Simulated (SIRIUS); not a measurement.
Wanted: the native input for a SIRIUS 7.10.0 run.

| Item | Value |
| --- | --- |
| Task | eos task |
| Functional | PBE |
| Potentials or basis | SG15 1.2 PBE (norm-conserving) |
| Cutoff | 1102 eV |
| Density cutoff | 4408 eV |
| k mesh | 7 × 7 × 7 |
| Occupations | fermi-dirac, width 0.05 eV |
| Spin | no spin polarisation |
| Libxc names | ["XC_GGA_X_PBE", "XC_GGA_C_PBE"] |
| Energy tol | 1e-08 Ha |
| Density tol | 1e-06 |
| Mixer | anderson |
| Mixing beta | 0.7 |
| Max scf | 100 |
| Radial cutoff for the potentials' integrals | 6.5 bohr |

The system is HfB.

```
Hf B
1.0
     0.00000    2.31000    2.31000
     2.31000    0.00000    2.31000
     2.31000    2.31000    0.00000
Hf B
1 1
Cartesian
  2.3100 2.3100 2.3100
  0.0000 0.0000 0.0000
```

One way to write it, as run:

sirius.json

```json
{
  "control": {
    "processing_unit": "cpu",
    "verbosity": 1,
    "num_bands_to_print": 23,
    "print_forces": false,
    "print_stress": true
  },
  "parameters": {
    "electronic_structure_method": "pseudopotential",
    "xc_functionals": ["XC_GGA_X_PBE", "XC_GGA_C_PBE"],
    "gk_cutoff": 9.0,
    "pw_cutoff": 18.0,
    "ngridk": [7, 7, 7],
    "shiftk": [0, 0, 0],
    "smearing": "fermi_dirac",
    "smearing_width": 0.0018374661,
    "num_bands": 23,
    "num_mag_dims": 0,
    "num_dft_iter": 100,
    "energy_tol": 1e-08,
    "density_tol": 1e-06
  },
  "iterative_solver": {
    "type": "davidson",
    "min_tolerance": 1e-09,
    "tolerance_scale": [0.1, 0.25]
  },
  "mixer": {
    "type": "anderson",
    "beta": 0.7,
    "max_history": 8
  },
  "settings": {
    "tol_ne": 1e-10,
    "pseudo_grid_cutoff": 6.5
  },
  "unit_cell": {
    "lattice_vectors": [
      [0.0, 0.707106781187, 0.707106781187],
      [0.707106781187, 0.0, 0.707106781187],
      [0.707106781187, 0.707106781187, 0.0]
    ],
    "lattice_vectors_scale": 6.1734202868,
    "atom_coordinate_units": "lattice",
    "atom_types": ["Hf", "B"],
    "atom_files": {
      "Hf": "Hf.json",
      "B": "B.json"
    },
    "atoms": {
      "Hf": [
        [0.5, 0.5, 0.5]
      ],
      "B": [
        [0.0, 0.0, 0.0]
      ]
    }
  }
}
```

Potentials or basis: SG15 1.2 PBE (norm-conserving).

Command:

```console
$ upf_to_json Hf_ONCV_PBE-1.2.upf
$ upf_to_json B_ONCV_PBE-1.2.upf
$ OMP_NUM_THREADS=1 sirius.scf --input=sirius.json --output=out.json --task=3 --volume_scale0=0.94 --volume_scale1=1.06 --num_eos_points=7
```

It gave:

The equilibrium volume is 14.14 Å³/atom (rough: see the caveat). The bulk modulus is 165 GPa (rough).

Caveat: the minimum lies near or beyond the end of the volumes run.

It took 3.7 min on 1 thread of Arm Neoverse V1, on a shared host, peak memory 0.21 GiB.
